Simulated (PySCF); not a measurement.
**Po⁸²⁺, Po⁸³⁺: ionisation energies in even-tempered 15s7p4d3f3g**

Each state of polonium is computed at each level; their differences give the ionisation energy. How far do the methods differ?

Program: PySCF 2.14.0. Level of theory: unrestricted determinants in a Gaussian basis, no spin-orbit coupling in the energies. These are calculated values, not measurements, unless marked.

**1. The system**

| Item | Value |
| --- | --- |
| Element | polonium (Z = 84) |
| Basis | an even-tempered Gaussian basis (15 s from 280 bohr⁻², ratio 2.2; 7 p from 420 bohr⁻², ratio 2.4; 4 d from 1300 bohr⁻², ratio 2.4; 3 f from 1900 bohr⁻², ratio 2.4; 3 g from 2800 bohr⁻², ratio 2.4) |
| Hamiltonian | no relativity, point nucleus |
| State 1 | Po⁸²⁺: 1s2, closed-shell 1S |
| State 2 | Po⁸³⁺: 1s1, 2S determinant |
| Methods | UHF, LDA, PBE, PBE0, r2SCAN, r2SCAN0, TPSSh, MP2 |
| Core shells frozen in the correlated runs | all electrons: nothing (for Po⁸²⁺) |

Outer shells as boxes (Hund's rule):

Po82+ 1s2
```
1s [↑↓]
```

Po83+ 1s1
```
1s [↑ ]
```

The runs were made by one driver on top of PySCF. The scripts below sum up each run's settings (the driver also hands on starting orbitals that pick excited configurations, and frozen orbitals as a list rather than a count), and the logs come from the driver's own runs. The driver starts from symmetry-adapted Hartree-Fock orbitals, holds the occupation by maximum overlap and uses a logarithmic radial grid for functionals, so a plain start would take other cycles.

The integrals over 104 functions and the set-up took 0.4 s of CPU time.

**2. Po⁸²⁺, method by method**

Level: UHF.

File input.py:

```python
from pyscf import gto, scf, dft, mp, cc
mol = gto.M(atom="Po 0 0 0", charge=82, spin=0, symmetry="D2h",
            basis=gto.etbs([(0, 15, 280, 2.2), (1, 7, 420, 2.4), (2, 4, 1300, 2.4), (3, 3, 1900, 2.4), (4, 3, 2800, 2.4)]))
mf = scf.UHF(mol)
mf.irrep_nelec = {'Ag': (1, 1)}
mf.kernel()
```

What it wrote:

```text
damping factor = 0
level_shift factor = 0
DIIS = <class 'pyscf.scf.diis.CDIIS'>
diis_start_cycle = 1
diis_space = 10
diis_damp = 0
SCF conv_tol = 1e-09
SCF conv_tol_grad = None
number electrons alpha = 1  beta = 1
cycle= 1 E= -7003.60798317921  delta_E= 4.55e-12  |g|= 1.06e-08  |ddm|= 5.67e-11
converged SCF energy = -7003.60798317921  <S^2> = -3.5527137e-15  2S+1 = 1
```

CPU time 0.92 s on a shared host, the integrals not counted.

Orbital energies by shell (radii are means over both spins):

| shell | electrons | mean orbital energy (eV) | spread (eV) | rms radius (bohr) |
| --- | --- | --- | --- | --- |
| 1s | 2 | -94577.7 | 0 | 0.0207 |

⟨S²⟩ = 0.000, ⟨L²⟩ = 0.00.

A non-relativistic calculation at this Z misses sizeable relativistic shifts.

Level: LDA.

Changes to input.py:

```diff
@@ -3,3 +3,3 @@
             basis=gto.etbs([(0, 15, 280, 2.2), (1, 7, 420, 2.4), (2, 4, 1300, 2.4), (3, 3, 1900, 2.4), (4, 3, 2800, 2.4)]))
-mf = scf.UHF(mol)
+mf = dft.UKS(mol, xc="LDA,VWN")
 mf.irrep_nelec = {'Ag': (1, 1)}
```

What it wrote:

```text
damping factor = 0
level_shift factor = 0
DIIS = <class 'pyscf.scf.diis.CDIIS'>
diis_start_cycle = 1
diis_space = 10
diis_damp = 0
SCF conv_tol = 1e-09
SCF conv_tol_grad = None
number electrons alpha = 1  beta = 1
XC functionals = LDA,VWN
    P. A. M. Dirac.,  Math. Proc. Cambridge Philos. Soc. 26, 376 (1930)
    F. Bloch.,  Z. Phys. 57, 545 (1929)
    S. H. Vosko, L. Wilk, and M. Nusair.,  Can. J. Phys. 58, 1200 (1980)
cycle= 1 E= -6996.50531316008  delta_E= -0.00294  |g|= 0.0227  |ddm|= 0.000909
cycle= 2 E= -6996.50531325148  delta_E= -9.14e-08  |g|= 0.000139  |ddm|= 3.85e-06
cycle= 3 E= -6996.50531325149  delta_E= -1.09e-11  |g|= 1.01e-08  |ddm|= 2.37e-08
converged SCF energy = -6996.50531325149  <S^2> = -5.3290705e-15  2S+1 = 1
```

It used 0.17 s of CPU time after the integrals (shared host).

Level: PBE.

Changes to input.py:

```diff
@@ -3,3 +3,3 @@
             basis=gto.etbs([(0, 15, 280, 2.2), (1, 7, 420, 2.4), (2, 4, 1300, 2.4), (3, 3, 1900, 2.4), (4, 3, 2800, 2.4)]))
-mf = dft.UKS(mol, xc="LDA,VWN")
+mf = dft.UKS(mol, xc="PBE")
 mf.irrep_nelec = {'Ag': (1, 1)}
```

What it wrote:

```text
damping factor = 0
level_shift factor = 0
DIIS = <class 'pyscf.scf.diis.CDIIS'>
diis_start_cycle = 1
diis_space = 10
diis_damp = 0
SCF conv_tol = 1e-09
SCF conv_tol_grad = None
number electrons alpha = 1  beta = 1
XC functionals = PBE
    J. P. Perdew, K. Burke, and M. Ernzerhof.,  Phys. Rev. Lett. 77, 3865 (1996)
    J. P. Perdew, K. Burke, and M. Ernzerhof.,  Phys. Rev. Lett. 78, 1396 (1997)
    J. P. Perdew, K. Burke, and M. Ernzerhof.,  Phys. Rev. Lett. 77, 3865 (1996)
    J. P. Perdew, K. Burke, and M. Ernzerhof.,  Phys. Rev. Lett. 78, 1396 (1997)
cycle= 1 E= -7002.56845895598  delta_E= -0.00156  |g|= 0.00735  |ddm|= 0.000978
cycle= 2 E= -7002.56845896568  delta_E= -9.7e-09  |g|= 4.69e-05  |ddm|= 1.66e-06
cycle= 3 E= -7002.56845896567  delta_E= 9.09e-12  |g|= 1.56e-08  |ddm|= 9.16e-09
converged SCF energy = -7002.56845896567  <S^2> = -3.5527137e-15  2S+1 = 1
```

CPU time 0.24 s on a shared host, the integrals not counted.

Level: PBE0.

Changes to input.py:

```diff
@@ -3,3 +3,3 @@
             basis=gto.etbs([(0, 15, 280, 2.2), (1, 7, 420, 2.4), (2, 4, 1300, 2.4), (3, 3, 1900, 2.4), (4, 3, 2800, 2.4)]))
-mf = dft.UKS(mol, xc="PBE")
+mf = dft.UKS(mol, xc="PBE0")
 mf.irrep_nelec = {'Ag': (1, 1)}
```

What it wrote:

```text
damping factor = 0
level_shift factor = 0
DIIS = <class 'pyscf.scf.diis.CDIIS'>
diis_start_cycle = 1
diis_space = 10
diis_damp = 0
SCF conv_tol = 1e-09
SCF conv_tol_grad = None
number electrons alpha = 1  beta = 1
XC functionals = PBE0
    C. Adamo and V. Barone.,  J. Chem. Phys. 110, 6158 (1999)
    M. Ernzerhof and G. E. Scuseria.,  J. Chem. Phys. 110, 5029 (1999)
cycle= 1 E= -7002.84008610513  delta_E= -0.000872  |g|= 0.00482  |ddm|= 0.000731
cycle= 2 E= -7002.84008610734  delta_E= -2.22e-09  |g|= 1.19e-05  |ddm|= 9.36e-07
cycle= 3 E= -7002.84008610734  delta_E= 9.09e-13  |g|= 3.19e-08  |ddm|= 2.18e-09
converged SCF energy = -7002.84008610734  <S^2> = -3.9968029e-15  2S+1 = 1
```

CPU time 0.56 s on a shared host, the integrals not counted.

Level: r2SCAN.

Changes to input.py:

```diff
@@ -3,3 +3,3 @@
             basis=gto.etbs([(0, 15, 280, 2.2), (1, 7, 420, 2.4), (2, 4, 1300, 2.4), (3, 3, 1900, 2.4), (4, 3, 2800, 2.4)]))
-mf = dft.UKS(mol, xc="PBE0")
+mf = dft.UKS(mol, xc="R2SCAN")
 mf.irrep_nelec = {'Ag': (1, 1)}
```

What it wrote:

```text
damping factor = 0
level_shift factor = 0
DIIS = <class 'pyscf.scf.diis.CDIIS'>
diis_start_cycle = 1
diis_space = 10
diis_damp = 0
SCF conv_tol = 1e-09
SCF conv_tol_grad = None
number electrons alpha = 1  beta = 1
XC functionals = R2SCAN
    J. W. Furness, A. D. Kaplan, J. Ning, J. P. Perdew, and J. Sun.,  J. Phys. Chem. Lett. 11, 8208-8215 (2020)
    J. W. Furness, A. D. Kaplan, J. Ning, J. P. Perdew, and J. Sun.,  J. Phys. Chem. Lett. 11, 9248-9248 (2020)
    J. W. Furness, A. D. Kaplan, J. Ning, J. P. Perdew, and J. Sun.,  J. Phys. Chem. Lett. 11, 8208-8215 (2020)
    J. W. Furness, A. D. Kaplan, J. Ning, J. P. Perdew, and J. Sun.,  J. Phys. Chem. Lett. 11, 9248-9248 (2020)
cycle= 1 E= -7003.65797847022  delta_E= -0.000319  |g|= 0.00315  |ddm|= 0.000321
cycle= 2 E= -7003.65797847169  delta_E= -1.47e-09  |g|= 7.85e-06  |ddm|= 1.17e-06
cycle= 3 E= -7003.65797847168  delta_E= 3.64e-12  |g|= 3.31e-08  |ddm|= 6.46e-09
converged SCF energy = -7003.65797847168  <S^2> = -3.9968029e-15  2S+1 = 1
```

It used 0.29 s of CPU time after the integrals (shared host).

Level: r2SCAN0.

Changes to input.py:

```diff
@@ -3,3 +3,3 @@
             basis=gto.etbs([(0, 15, 280, 2.2), (1, 7, 420, 2.4), (2, 4, 1300, 2.4), (3, 3, 1900, 2.4), (4, 3, 2800, 2.4)]))
-mf = dft.UKS(mol, xc="R2SCAN")
+mf = dft.UKS(mol, xc="HYB_MGGA_XC_R2SCAN0")
 mf.irrep_nelec = {'Ag': (1, 1)}
```

What it wrote:

```text
damping factor = 0
level_shift factor = 0
DIIS = <class 'pyscf.scf.diis.CDIIS'>
diis_start_cycle = 1
diis_space = 10
diis_damp = 0
SCF conv_tol = 1e-09
SCF conv_tol_grad = None
number electrons alpha = 1  beta = 1
XC functionals = HYB_MGGA_XC_R2SCAN0
    M. Bursch, H. Neugebauer, S. Ehlert, and S. Grimme.,  J. Chem. Phys. 156, 134105 (2022)
cycle= 1 E= -7003.65692300425  delta_E= -0.000179  |g|= 0.00267  |ddm|= 0.00024
cycle= 2 E= -7003.65692300537  delta_E= -1.12e-09  |g|= 7.43e-06  |ddm|= 8.98e-07
cycle= 3 E= -7003.65692300537  delta_E= 2.73e-12  |g|= 1.69e-08  |ddm|= 4.55e-09
converged SCF energy = -7003.65692300537  <S^2> = -3.5527137e-15  2S+1 = 1
```

CPU time 0.63 s on a shared host, the integrals not counted.

Level: TPSSh.

File input.py:

```python
from pyscf import gto, scf, dft, mp, cc
mol = gto.M(atom="Po 0 0 0", charge=82, spin=0, symmetry="D2h",
            basis=gto.etbs([(0, 15, 280, 2.2), (1, 7, 420, 2.4), (2, 4, 1300, 2.4), (3, 3, 1900, 2.4), (4, 3, 2800, 2.4)]))
mf = dft.UKS(mol, xc="TPSSH")
mf.irrep_nelec = {'Ag': (1, 1)}
mf.kernel()
```

What it wrote:

```text
damping factor = 0
level_shift factor = 0
DIIS = <class 'pyscf.scf.diis.CDIIS'>
diis_start_cycle = 1
diis_space = 10
diis_damp = 0
SCF conv_tol = 1e-09
SCF conv_tol_grad = None
number electrons alpha = 1  beta = 1
XC functionals = TPSSH
    V. N. Staroverov, G. E. Scuseria, J. Tao, and J. P. Perdew.,  J. Chem. Phys. 119, 12129 (2003)
cycle= 1 E= -7003.66063280801  delta_E= -0.000331  |g|= 0.00264  |ddm|= 0.00095
cycle= 2 E= -7003.66063280849  delta_E= -4.73e-10  |g|= 6.09e-06  |ddm|= 4.86e-07
converged SCF energy = -7003.66063280849  <S^2> = -3.9968029e-15  2S+1 = 1
```

It used 0.49 s of CPU time after the integrals (shared host).

Level: MP2 (all electrons).

File input.py:

```python
from pyscf import gto, scf, dft, mp, cc
mol = gto.M(atom="Po 0 0 0", charge=82, spin=0, symmetry="D2h",
            basis=gto.etbs([(0, 15, 280, 2.2), (1, 7, 420, 2.4), (2, 4, 1300, 2.4), (3, 3, 1900, 2.4), (4, 3, 2800, 2.4)]))
mf = scf.UHF(mol)
mf.irrep_nelec = {'Ag': (1, 1)}
mf.kernel()
mp.UMP2(mf, frozen=[[93, 94, 95, 96, 97, 98, 99, 100, 101, 102, 103], [93, 94, 95, 96, 97, 98, 99, 100, 101, 102, 103]]).kernel()
```

The driver printed no log here.

CPU time 0.38 s on a shared host, the integrals not counted.

With 2 electrons correlated, the MP2 correlation energy is -0.04571 hartree (0.00000 same spin, -0.04571 opposite spin); the SCS form gives -0.05485. Largest pairs of shells: 1s-1s -0.0457.

Radial density 4πr²ρ of Po⁸²⁺ at UHF:

| r (bohr) | density |
| --- | --- |
| 0.000307 | 0.421 |
| 0.000516 | 1.15 |
| 0.000869 | 3.07 |
| 0.00146 | 7.86 |
| 0.00246 | 18.8 |
| 0.00413 | 40.2 |
| 0.00695 | 70.8 |
| 0.0117 | 90.5 |
| 0.0197 | 67.4 |
| 0.0331 | 20.2 |
| 0.0557 | 1.32 |
| 0.0936 | 0.00636 |

**3. Po⁸³⁺, method by method**

Level: UHF.

File input.py:

```python
from pyscf import gto, scf, dft, mp, cc
mol = gto.M(atom="Po 0 0 0", charge=83, spin=1, symmetry="D2h",
            basis=gto.etbs([(0, 15, 280, 2.2), (1, 7, 420, 2.4), (2, 4, 1300, 2.4), (3, 3, 1900, 2.4), (4, 3, 2800, 2.4)]))
mf = scf.UHF(mol)
mf.irrep_nelec = {'Ag': (1, 0)}
mf.kernel()
```

What it wrote:

```text
damping factor = 0
level_shift factor = 0
DIIS = <class 'pyscf.scf.diis.CDIIS'>
diis_start_cycle = 1
diis_space = 10
diis_damp = 0
SCF conv_tol = 1e-09
SCF conv_tol_grad = None
number electrons alpha = 1  beta = 0
cycle= 1 E= -3527.99845833997  delta_E= -2.27e-12  |g|= 2.69e-09  |ddm|= 3.96e-12
converged SCF energy = -3527.99845833997  <S^2> = 0.75  2S+1 = 2
```

CPU time 0.78 s on a shared host, the integrals not counted.

Orbital energies by shell (radii are means over both spins):

| shell | electrons | mean orbital energy (eV) | spread (eV) | rms radius (bohr) |
| --- | --- | --- | --- | --- |
| 1s α | 1 | -96001.7 | 0 | 0.0206 |

⟨S²⟩ = 0.750, ⟨L²⟩ = 0.00.

A non-relativistic calculation at this Z misses sizeable relativistic shifts.

Level: LDA.

Changes to input.py:

```diff
@@ -3,3 +3,3 @@
             basis=gto.etbs([(0, 15, 280, 2.2), (1, 7, 420, 2.4), (2, 4, 1300, 2.4), (3, 3, 1900, 2.4), (4, 3, 2800, 2.4)]))
-mf = scf.UHF(mol)
+mf = dft.UKS(mol, xc="LDA,VWN")
 mf.irrep_nelec = {'Ag': (1, 0)}
```

What it wrote:

```text
damping factor = 0
level_shift factor = 0
DIIS = <class 'pyscf.scf.diis.CDIIS'>
diis_start_cycle = 1
diis_space = 10
diis_damp = 0
SCF conv_tol = 1e-09
SCF conv_tol_grad = None
number electrons alpha = 1  beta = 0
XC functionals = LDA,VWN
    P. A. M. Dirac.,  Math. Proc. Cambridge Philos. Soc. 26, 376 (1930)
    F. Bloch.,  Z. Phys. 57, 545 (1929)
    S. H. Vosko, L. Wilk, and M. Nusair.,  Can. J. Phys. 58, 1200 (1980)
cycle= 1 E= -3524.34594461615  delta_E= -0.00148  |g|= 0.00423  |ddm|= 0.000641
cycle= 2 E= -3524.3459446187  delta_E= -2.54e-09  |g|= 4.85e-06  |ddm|= 5.34e-07
cycle= 3 E= -3524.3459446187  delta_E= -1.36e-12  |g|= 3.06e-09  |ddm|= 9.56e-10
converged SCF energy = -3524.3459446187  <S^2> = 0.75  2S+1 = 2
```

It used 0.16 s of CPU time after the integrals (shared host).

Level: PBE.

Changes to input.py:

```diff
@@ -3,3 +3,3 @@
             basis=gto.etbs([(0, 15, 280, 2.2), (1, 7, 420, 2.4), (2, 4, 1300, 2.4), (3, 3, 1900, 2.4), (4, 3, 2800, 2.4)]))
-mf = dft.UKS(mol, xc="LDA,VWN")
+mf = dft.UKS(mol, xc="PBE")
 mf.irrep_nelec = {'Ag': (1, 0)}
```

What it wrote:

```text
damping factor = 0
level_shift factor = 0
DIIS = <class 'pyscf.scf.diis.CDIIS'>
diis_start_cycle = 1
diis_space = 10
diis_damp = 0
SCF conv_tol = 1e-09
SCF conv_tol_grad = None
number electrons alpha = 1  beta = 0
XC functionals = PBE
    J. P. Perdew, K. Burke, and M. Ernzerhof.,  Phys. Rev. Lett. 77, 3865 (1996)
    J. P. Perdew, K. Burke, and M. Ernzerhof.,  Phys. Rev. Lett. 78, 1396 (1997)
    J. P. Perdew, K. Burke, and M. Ernzerhof.,  Phys. Rev. Lett. 77, 3865 (1996)
    J. P. Perdew, K. Burke, and M. Ernzerhof.,  Phys. Rev. Lett. 78, 1396 (1997)
cycle= 1 E= -3527.45421951027  delta_E= -0.000782  |g|= 0.00334  |ddm|= 0.000691
cycle= 2 E= -3527.45421951108  delta_E= -8.06e-10  |g|= 3.07e-06  |ddm|= 5.08e-07
converged SCF energy = -3527.45421951108  <S^2> = 0.75  2S+1 = 2
```

CPU time 0.13 s on a shared host, the integrals not counted.

Level: PBE0.

Changes to input.py:

```diff
@@ -3,3 +3,3 @@
             basis=gto.etbs([(0, 15, 280, 2.2), (1, 7, 420, 2.4), (2, 4, 1300, 2.4), (3, 3, 1900, 2.4), (4, 3, 2800, 2.4)]))
-mf = dft.UKS(mol, xc="PBE")
+mf = dft.UKS(mol, xc="PBE0")
 mf.irrep_nelec = {'Ag': (1, 0)}
```

What it wrote:

```text
damping factor = 0
level_shift factor = 0
DIIS = <class 'pyscf.scf.diis.CDIIS'>
diis_start_cycle = 1
diis_space = 10
diis_damp = 0
SCF conv_tol = 1e-09
SCF conv_tol_grad = None
number electrons alpha = 1  beta = 0
XC functionals = PBE0
    C. Adamo and V. Barone.,  J. Chem. Phys. 110, 6158 (1999)
    M. Ernzerhof and G. E. Scuseria.,  J. Chem. Phys. 110, 5029 (1999)
cycle= 1 E= -3527.59162552849  delta_E= -0.000439  |g|= 0.00295  |ddm|= 0.000517
cycle= 2 E= -3527.59162552924  delta_E= -7.46e-10  |g|= 3.8e-06  |ddm|= 6.67e-07
converged SCF energy = -3527.59162552924  <S^2> = 0.75  2S+1 = 2
```

CPU time 0.42 s on a shared host, the integrals not counted.

Level: r2SCAN.

Changes to input.py:

```diff
@@ -3,3 +3,3 @@
             basis=gto.etbs([(0, 15, 280, 2.2), (1, 7, 420, 2.4), (2, 4, 1300, 2.4), (3, 3, 1900, 2.4), (4, 3, 2800, 2.4)]))
-mf = dft.UKS(mol, xc="PBE0")
+mf = dft.UKS(mol, xc="R2SCAN")
 mf.irrep_nelec = {'Ag': (1, 0)}
```

What it wrote:

```text
damping factor = 0
level_shift factor = 0
DIIS = <class 'pyscf.scf.diis.CDIIS'>
diis_start_cycle = 1
diis_space = 10
diis_damp = 0
SCF conv_tol = 1e-09
SCF conv_tol_grad = None
number electrons alpha = 1  beta = 0
XC functionals = R2SCAN
    J. W. Furness, A. D. Kaplan, J. Ning, J. P. Perdew, and J. Sun.,  J. Phys. Chem. Lett. 11, 8208-8215 (2020)
    J. W. Furness, A. D. Kaplan, J. Ning, J. P. Perdew, and J. Sun.,  J. Phys. Chem. Lett. 11, 9248-9248 (2020)
    J. W. Furness, A. D. Kaplan, J. Ning, J. P. Perdew, and J. Sun.,  J. Phys. Chem. Lett. 11, 8208-8215 (2020)
    J. W. Furness, A. D. Kaplan, J. Ning, J. P. Perdew, and J. Sun.,  J. Phys. Chem. Lett. 11, 9248-9248 (2020)
cycle= 1 E= -3527.99849503922  delta_E= -0.000158  |g|= 0.00254  |ddm|= 0.000226
cycle= 2 E= -3527.9984950402  delta_E= -9.72e-10  |g|= 6.82e-06  |ddm|= 7.94e-07
converged SCF energy = -3527.9984950402  <S^2> = 0.75  2S+1 = 2
```

It used 0.22 s of CPU time after the integrals (shared host).

Level: r2SCAN0.

Changes to input.py:

```diff
@@ -3,3 +3,3 @@
             basis=gto.etbs([(0, 15, 280, 2.2), (1, 7, 420, 2.4), (2, 4, 1300, 2.4), (3, 3, 1900, 2.4), (4, 3, 2800, 2.4)]))
-mf = dft.UKS(mol, xc="R2SCAN")
+mf = dft.UKS(mol, xc="HYB_MGGA_XC_R2SCAN0")
 mf.irrep_nelec = {'Ag': (1, 0)}
```

What it wrote:

```text
damping factor = 0
level_shift factor = 0
DIIS = <class 'pyscf.scf.diis.CDIIS'>
diis_start_cycle = 1
diis_space = 10
diis_damp = 0
SCF conv_tol = 1e-09
SCF conv_tol_grad = None
number electrons alpha = 1  beta = 0
XC functionals = HYB_MGGA_XC_R2SCAN0
    M. Bursch, H. Neugebauer, S. Ehlert, and S. Grimme.,  J. Chem. Phys. 156, 134105 (2022)
cycle= 1 E= -3527.9984562289  delta_E= -8.88e-05  |g|= 0.00221  |ddm|= 0.000169
cycle= 2 E= -3527.9984562297  delta_E= -8.03e-10  |g|= 6.54e-06  |ddm|= 6.56e-07
converged SCF energy = -3527.9984562297  <S^2> = 0.75  2S+1 = 2
```

It used 0.45 s of CPU time after the integrals (shared host).

Level: TPSSh.

File input.py:

```python
from pyscf import gto, scf, dft, mp, cc
mol = gto.M(atom="Po 0 0 0", charge=83, spin=1, symmetry="D2h",
            basis=gto.etbs([(0, 15, 280, 2.2), (1, 7, 420, 2.4), (2, 4, 1300, 2.4), (3, 3, 1900, 2.4), (4, 3, 2800, 2.4)]))
mf = dft.UKS(mol, xc="TPSSH")
mf.irrep_nelec = {'Ag': (1, 0)}
mf.kernel()
```

What it wrote:

```text
damping factor = 0
level_shift factor = 0
DIIS = <class 'pyscf.scf.diis.CDIIS'>
diis_start_cycle = 1
diis_space = 10
diis_damp = 0
SCF conv_tol = 1e-09
SCF conv_tol_grad = None
number electrons alpha = 1  beta = 0
XC functionals = TPSSH
    V. N. Staroverov, G. E. Scuseria, J. Tao, and J. P. Perdew.,  J. Chem. Phys. 119, 12129 (2003)
cycle= 1 E= -3527.99862442852  delta_E= -0.000167  |g|= 0.00207  |ddm|= 0.000673
cycle= 2 E= -3527.99862442872  delta_E= -1.96e-10  |g|= 3.42e-06  |ddm|= 2.86e-07
converged SCF energy = -3527.99862442872  <S^2> = 0.75  2S+1 = 2
```

CPU time 0.47 s on a shared host, the integrals not counted.

Radial density 4πr²ρ of Po⁸³⁺ at UHF:

| r (bohr) | density | spin density |
| --- | --- | --- |
| 0.000307 | 0.212 | 0.212 |
| 0.000516 | 0.580 | 0.580 |
| 0.000869 | 1.55 | 1.546 |
| 0.00146 | 3.96 | 3.959 |
| 0.00246 | 9.47 | 9.475 |
| 0.00413 | 20.2 | 20.228 |
| 0.00695 | 35.6 | 35.639 |
| 0.0117 | 45.5 | 45.458 |
| 0.0197 | 33.7 | 33.676 |
| 0.0331 | 10.0 | 10.003 |
| 0.0557 | 0.639 | 0.639 |
| 0.0936 | 0.00293 | 0.003 |

**4. How the shells move**

Highest occupied Hartree-Fock shell of each state: Po⁸²⁺ 1s at -94577.7 eV; Po⁸³⁺ 1s α at -96001.7 eV.

**5. The energy differences**

Ionisation energy: Po⁸²⁺ 1s2 (1S) → Po⁸³⁺ 1s1 (2S).

| method | value (eV) | less the reference (eV) | CPU time, both states (s) |
| --- | --- | --- | --- |
| UHF | 94576.2 | -10488.1 | 1.7 |
| LDA | 94482.3 | -10582.0 | 0.33 |
| PBE | 94562.7 | -10501.6 | 0.37 |
| PBE0 | 94566.3 | -10498.0 | 0.98 |
| r2SCAN | 94577.5 | -10486.8 | 0.51 |
| r2SCAN0 | 94577.5 | -10486.8 | 1.1 |
| TPSSh | 94577.6 | -10486.7 | 0.96 |
| MP2 (all electrons) | 94577.4 | -10486.9 |  |
| SCS-MP2 (all electrons) | 94577.6 | -10486.7 |  |

Reference: 105064.3 ± 0.4 eV (theoretical estimate listed by NIST; NIST Atomic Spectra Database, ionization energies). The calculation is non-relativistic, so it cannot be held against the reference.

Ionisation energy: Po⁸³⁺ 1s1 (2S) → Po⁸⁴⁺ (bare nucleus).

| method | value (eV) | less the reference (eV) | CPU time, both states (s) |
| --- | --- | --- | --- |
| UHF | 96001.7 | -10981.7 | 0.78 |
| LDA | 95902.3 | -11081.1 | 0.16 |
| PBE | 95986.9 | -10996.5 | 0.13 |
| PBE0 | 95990.7 | -10992.7 | 0.42 |
| r2SCAN | 96001.7 | -10981.7 | 0.22 |
| r2SCAN0 | 96001.7 | -10981.7 | 0.45 |
| TPSSh | 96001.7 | -10981.7 | 0.47 |

Reference: 106983.4 ± 0.5 eV (theoretical estimate listed by NIST; NIST Atomic Spectra Database, ionization energies). The calculation is non-relativistic, so it cannot be held against the reference.

Times are CPU seconds on a shared host without the integrals; correlated rows include their Hartree-Fock run, whose time holds the symmetry-adapted start and any spin-orbit constants, while functionals begin from orbitals already made.

**6. What came out**

| quantity | value |
| --- | --- |
| ionisation energy, Po⁸²⁺ | UHF 94576.2, MP2 (all electrons) 94577.4 eV; reference 105064.3 ± 0.4 |
| ionisation energy, Po⁸³⁺ | UHF 96001.7, TPSSh 96001.7 eV; reference 106983.4 ± 0.5 |

What this shows: The coupled-cluster values of one difference were set aside by the checks on these runs and are not quoted; the lower level shown rests on the same reference and is no safer. For the first difference the methods span 95.376 eV, from LDA (94482.3) to SCS-MP2 (all electrons) (94577.6). The reference is uncertain or not like for like (spin-orbit coupling or other relativistic terms), so no ranking of close methods is drawn. All values hold for this basis alone; no basis-set limit was taken.
